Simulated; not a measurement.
**PtPb: restoring forces**

Aim: deform PtPb (atom 2 (Pt) moved by (0.080, 0.000, 0.000) Å) and compute stress, forces and field gradients with LAPW, PAW and all-electron datasets made for the crystal.

Method: DFT PBE, scalar-relativistic.

**1. The structure to begin with**

Symmetry: P6_3/mmc, No. 194, hexagonal system. Conventional cell: a = 4.250 Å, b = 4.250 Å, c = 5.456 Å, α = 90.00°, β = 90.00°, γ = 120.00°. Pt (site symmetry -6m2) has 6 Pb at 2.81 Å as nearest neighbours. Around Pb (site symmetry -3m) lie 2 Pb at 2.73 Å and 6 Pt at 2.81 Å.

As a file:

```cif
data_structure
_symmetry_space_group_name_H-M 'P 1'
_symmetry_Int_Tables_number 1
_cell_length_a 4.2500
_cell_length_b 4.2500
_cell_length_c 5.4560
_cell_angle_alpha 90.000
_cell_angle_beta 90.000
_cell_angle_gamma 120.000
_cell_volume 85.35
loop_
_atom_site_label
_atom_site_type_symbol
_atom_site_fract_x
_atom_site_fract_y
_atom_site_fract_z
_atom_site_occupancy
Pt1 Pt 0.33333 0.66667 0.25000 1
Pt2 Pt 0.66667 0.33333 0.75000 1
Pb1 Pb 0.00000 0.00000 0.00000 1
Pb2 Pb 0.00000 0.00000 0.50000 1
```

Atoms are numbered in the order of the input: Pt1, Pt2, Pb3, Pb4.

**2. After the deformation**

Space group P6_3/mmc before, Pm after.

**3. LAPW, all electrons**

input.yaml

```yaml
crystal:
  lattice:
    - [4.2500008807, 0.0, 0.0]
    - [-2.1250004404, 3.6806087288, 0.0]
    - [0.0, 0.0, 5.456]
  atoms:
    - { symbol: Pt, position: [0.3333333333, 0.6666666667, 0.25] }
    - { symbol: Pt, position: [0.6854901922, 0.3333333333, 0.75] }
    - { symbol: Pb, position: [0.0, 0.0, 0.0] }
    - { symbol: Pb, position: [0.0, 0.0, 0.5] }
kpoints:
  mp_grid: { grid: [10, 10, 7] }
scf:
  occupations: { method: fermi_dirac, width: 0.05 }
hamiltonian:
  xc: pbe
  pseudopotentials: { kind: all_electron, lapw: { basis_error: 0.0005 } }
output:
  forces: true
  stress: true
  eigenvalues: true
```

The run is started by

```bash
$ dft run input.yaml --threads 1 --pin off --max-ram 4096MiB --backend cpu --events-out ev --progress --plain --runs-dir out
```

The log of the run (excerpt; [...] marks lines left out):

```text
LAPW: plane waves up to 8.962 Å⁻¹, error target 5.0e-4 eV per atom; small_component_spin mean_spin; Pt in spheres of 1.364 Å, 42 of its electrons in bands, Dirac shells []; Pb in spheres of 1.364 Å, 46 of its electrons in bands, Dirac shells []
[...]
Pseudopotentials: kind: all_electron
Pseudopotential: Pt, LAPW, valence charge 42, Koelling and Harmon's equation, gaussian nucleus
Pseudopotential: Pb, LAPW, valence charge 46, Koelling and Harmon's equation, gaussian nucleus
Functional definition: PBE
[...]
Crystal: 4 atoms, lattice volume = 85.346 Å³
Basis set: ecut = 305.97745291503634 eV, 1023 PW (Γ), exchange–correlation at level 2
Bands: 106, of which v1, the nominal top of the filled ones, is band 88 counted from 1 (87 counted from 0)
Symmetry: 2 space group operations
Space group: Pm (ITA 6), of the structure as read, at distance tolerance 4.4e-5 Å
k-points: 208 of 700 (time reversal used)
[...]
SCF iter   1: F=—  HF=-2138046.001881 eV  |F-HF|=—  |Δ(HF+E_count)|=         —  Δρ=1.67e-2  dr2=1.41e-1  ethr=7.97e-5  ⟨swp⟩=3.0  Hψ=135276  notcnv=0
[...]
the basis was enlarged: its passes take 431.3 KiB over the memory plan, 1 of 1 planned eigensolver slots
[...]
SCF iter   8: F=-2138045.758634 eV  HF=-2138045.758634 eV  |F-HF|=2.33e-9  |Δ(HF+E_count)|=   1.76e-7  Δρ=2.97e-6  dr2=7.25e-9  ethr=6.82e-11  ⟨swp⟩=3.0  Hψ=66326  notcnv=0
[...]
SCF converged after 8 iterations
Free energy (F): -2138045.758634 eV
[...]
E sigma→0 (E₀):  -2138045.748578 eV
Entropy (-TS):   -0.020112 eV (-5.028 meV/atom)
Fermi energy:    21.158518 eV
[...]
--- Forces (eV/Å), atoms counted from 1 ---
  atom   1  Pt    -0.02260708     0.00535513     0.00000000
  atom   2  Pt    -0.50276201     0.05972539     0.00000000
  atom   3  Pb     0.26267984    -0.03254270     0.03712435
  atom   4  Pb     0.26267984    -0.03254270    -0.03712435
[...]
--- Stress (GPa, compression-positive) ---
        6.895695      -1.415111       0.000000
       -1.415111       6.807232       0.000000
        0.000000       0.000000      33.860508
  P = ⅓ Tr σ = 15.8545 GPa (158.545 kbar)
--- Band table (eV; the first three rows and the last of 208) ---
[...]
```

Run time: 18 min. Hardware: 1 thread of Intel Xeon at 2.70GHz, shared host; peak memory 3 GiB.

This run gives: pressure 15.85 GPa; no gap; largest force 0.506 eV/Å.

**4. PAW on the default files**

input.yaml, as its differences from that of step 3:

```diff
@@ -16,3 +16,3 @@
   xc: pbe
-  pseudopotentials: { kind: all_electron, lapw: { basis_error: 0.0005 } }
+  pseudopotentials: { kind: paw }
 output:
@@ -21 +21,2 @@
   eigenvalues: true
+  efg: { contact_densities: true }
```

The run is started by

```bash
$ dft run input.yaml --threads 1 --pin off --max-ram 4096MiB --backend cpu --events-out ev --progress --plain --runs-dir out
```

The log of the run (excerpt; [...] marks lines left out):

```text
Pt, Pb: output.efg is read without spin–orbit coupling, which moves field gradients at and beside such atoms by some per cent and up to a factor of two; PAW files take it under magnetization.noncollinear and magnetization.spin_orbit
[...]
Pseudopotentials: kind: paw
Pseudopotential: Pt, paw, valence charge 18, recommended cutoff 420 eV (normal)
Pseudopotential: Pb, paw, valence charge 14, recommended cutoff 420 eV (normal)
[... 1 set-up line as earlier in the session ...]
[...]
Crystal: 4 atoms, lattice volume = 85.346 Å³
Basis set: ecut = 420 eV, 1657 PW (Γ), exchange–correlation on 60×60×80 points (8 copies of the dense FFT grid, shifted against one another)
Bands: 39, of which v1, the nominal top of the filled ones, is band 32 counted from 1 (31 counted from 0)
[... 2 set-up lines as earlier in the session ...]
[...]
--- Stress (GPa, compression-positive) ---
        6.865965      -1.413042       0.000000
       -1.413042       6.777748       0.000000
        0.000000       0.000000      33.900502
  P = ⅓ Tr σ = 15.8481 GPa (158.481 kbar)
--- PAW observables at the nuclei: V_zz in 10²¹ V/m², potentials from the cell's mean, atoms counted from 1 ---
  atom   1  Pt V_zz =    +1.638347   η = 0.1489   by run symmetry: allowed
            electrostatic potential = -16122.204854 V   contact ρ = 12084543.469327 e/Å³
  atom   2  Pt V_zz =    +1.647409   η = 0.3762   by run symmetry: allowed
            electrostatic potential = -16122.206608 V   contact ρ = 12084543.758437 e/Å³
  atom   3  Pb V_zz =    +8.371770   η = 0.8611   by run symmetry: allowed
            electrostatic potential = -17487.648472 V   contact ρ = 16532021.091016 e/Å³
  atom   4  Pb V_zz =    +8.371770   η = 0.8611   by run symmetry: allowed
            electrostatic potential = -17487.648472 V   contact ρ = 16532021.091016 e/Å³
--- Band table (eV; the first three rows and the last of 208) ---
[...]
```

Run time: 47 s. Hardware: 1 thread of Intel Xeon at 2.70GHz, shared host; peak memory 0.74 GiB.

This run gives: pressure 15.85 GPa; no gap; largest force 0.506 eV/Å; Vzz Pt1 1.64 (η = 0.15), Pt2 1.65 (η = 0.38), Pb3 8.37 (η = 0.86) (10²¹ V/m²).

**5. All-electron PAW on datasets made for the crystal**

input.yaml, as its differences from that of step 4:

```diff
@@ -16,3 +16,3 @@
   xc: pbe
-  pseudopotentials: { kind: paw }
+  pseudopotentials: { kind: all_electron, datasets: crystal }
 output:
```

The run is started by

```bash
$ dft run input.yaml --threads 1 --pin off --max-ram 4096MiB --backend cpu --events-out ev --progress --plain --runs-dir out
```

The log of the run (excerpt; [...] marks lines left out):

```text
[...]
band count auto-derived: 31 (N_el = 48.0; filled up to band 24; 29 by the electrons, moments and atoms)
Pt, Pb: output.efg is read without spin–orbit coupling, which moves field gradients at and beside such atoms by some per cent and up to a factor of two; PAW files take it under magnetization.noncollinear and magnetization.spin_orbit
[...]
[... 1 set-up line as earlier in the session ...]
Pseudopotential: Pt, paw, valence charge 18, recommended cutoff 280 eV (normal), Koelling and Harmon's equation, gaussian nucleus
Pseudopotential: Pb, paw, valence charge 22, recommended cutoff 280 eV (normal), Koelling and Harmon's equation, gaussian nucleus
[... 1 set-up line as earlier in the session ...]
[...]
Crystal: 4 atoms, lattice volume = 85.346 Å³
Basis set: ecut = 280 eV, 909 PW (Γ), exchange–correlation on 48×48×60 points (8 copies of the dense FFT grid, shifted against one another)
[...]
       -1.415318       6.808013       0.000000
        0.000000       0.000000      33.861866
  P = ⅓ Tr σ = 15.8555 GPa (158.555 kbar)
  It holds what live shells' own plane waves past their cutoff add
--- PAW observables at the nuclei: V_zz in 10²¹ V/m², potentials from the cell's mean, atoms counted from 1 ---
  atom   1  Pt V_zz =    +1.703354   η = 0.1348   by run symmetry: allowed
            electrostatic potential = -16122.202993 V   contact ρ = 12077613.517269 e/Å³
  atom   2  Pt V_zz =    +1.710137   η = 0.3817   by run symmetry: allowed
            electrostatic potential = -16122.202920 V   contact ρ = 12077613.808483 e/Å³
  atom   3  Pb V_zz =    +8.726761   η = 0.8252   by run symmetry: allowed
            electrostatic potential = -17487.496440 V   contact ρ = 16520860.506715 e/Å³
  atom   4  Pb V_zz =    +8.726761   η = 0.8252   by run symmetry: allowed
            electrostatic potential = -17487.496440 V   contact ρ = 16520860.506715 e/Å³
--- Band table (eV; the first three rows and the last of 208) ---
[... band rows left out ...]
[...]
```

Run time: 3.3 min. Hardware: 1 thread of Intel Xeon at 2.70GHz, shared host; peak memory 2.2 GiB.

Result: pressure 15.86 GPa; no gap; largest force 0.506 eV/Å; Vzz Pt1 1.70 (η = 0.13), Pt2 1.71 (η = 0.38), Pb3 8.73 (η = 0.83) (10²¹ V/m²).

**6. Side by side**

Stress (GPa, compression positive):

```tsv
method	xx	yy	zz	yz	xz	xy
LAPW	6.90	6.81	33.86	0.00	0.00	-1.42
PAW	6.87	6.78	33.90	0.00	0.00	-1.41
crystal datasets	6.90	6.81	33.86	0.00	0.00	-1.42
```

Forces (eV/Å):

```tsv
atom	LAPW x	LAPW y	LAPW z	PAW x	PAW y	PAW z	crystal datasets x	crystal datasets y	crystal datasets z
Pt1	-0.023	0.005	0.000	-0.022	0.005	0.000	-0.023	0.005	0.000
Pt2	-0.503	0.060	0.000	-0.503	0.060	0.000	-0.503	0.060	0.000
Pb3	0.263	-0.033	0.037	0.263	-0.033	0.037	0.263	-0.033	0.037
Pb4	0.263	-0.033	-0.037	0.263	-0.033	-0.037	0.263	-0.033	-0.037
```

| method | pressure (GPa) | largest force (eV/Å) | Vzz Pt1 (10²¹ V/m²) | Vzz Pt2 (10²¹ V/m²) | Vzz Pb3 (10²¹ V/m²) | SCF cycles, all passes | time |
| --- | --- | --- | --- | --- | --- | --- | --- |
| LAPW | 15.85 | 0.506 | – | – | – | 8 | 18 min |
| PAW | 15.85 | 0.506 | 1.64 | 1.65 | 8.37 | 6 | 47 s |
| crystal datasets | 15.86 | 0.506 | 1.70 | 1.71 | 8.73 | 11 | 3.3 min |

**7. Outcome**

```
                                 quantity                                              value
                                 pressure  LAPW 15.85, PAW 15.85, crystal datasets 15.86 GPa
largest shear or deviatoric stress (LAPW)                                          18.01 GPa
              force on Pt2 along the move                                        -0.503 eV/Å
```

In words: No run of the undeformed cell stands beside it, so the pressure holds what the given cell had before the change. PAW: stress within 0.04 GPa of LAPW, forces within 1 meV/Å. Crystal datasets: stress within 0.01 GPa of LAPW, forces within 1 meV/Å. Spin-orbit coupling is left out, though the cell holds Pb; in elements this heavy it can shift bands and gaps by tenths of an eV.
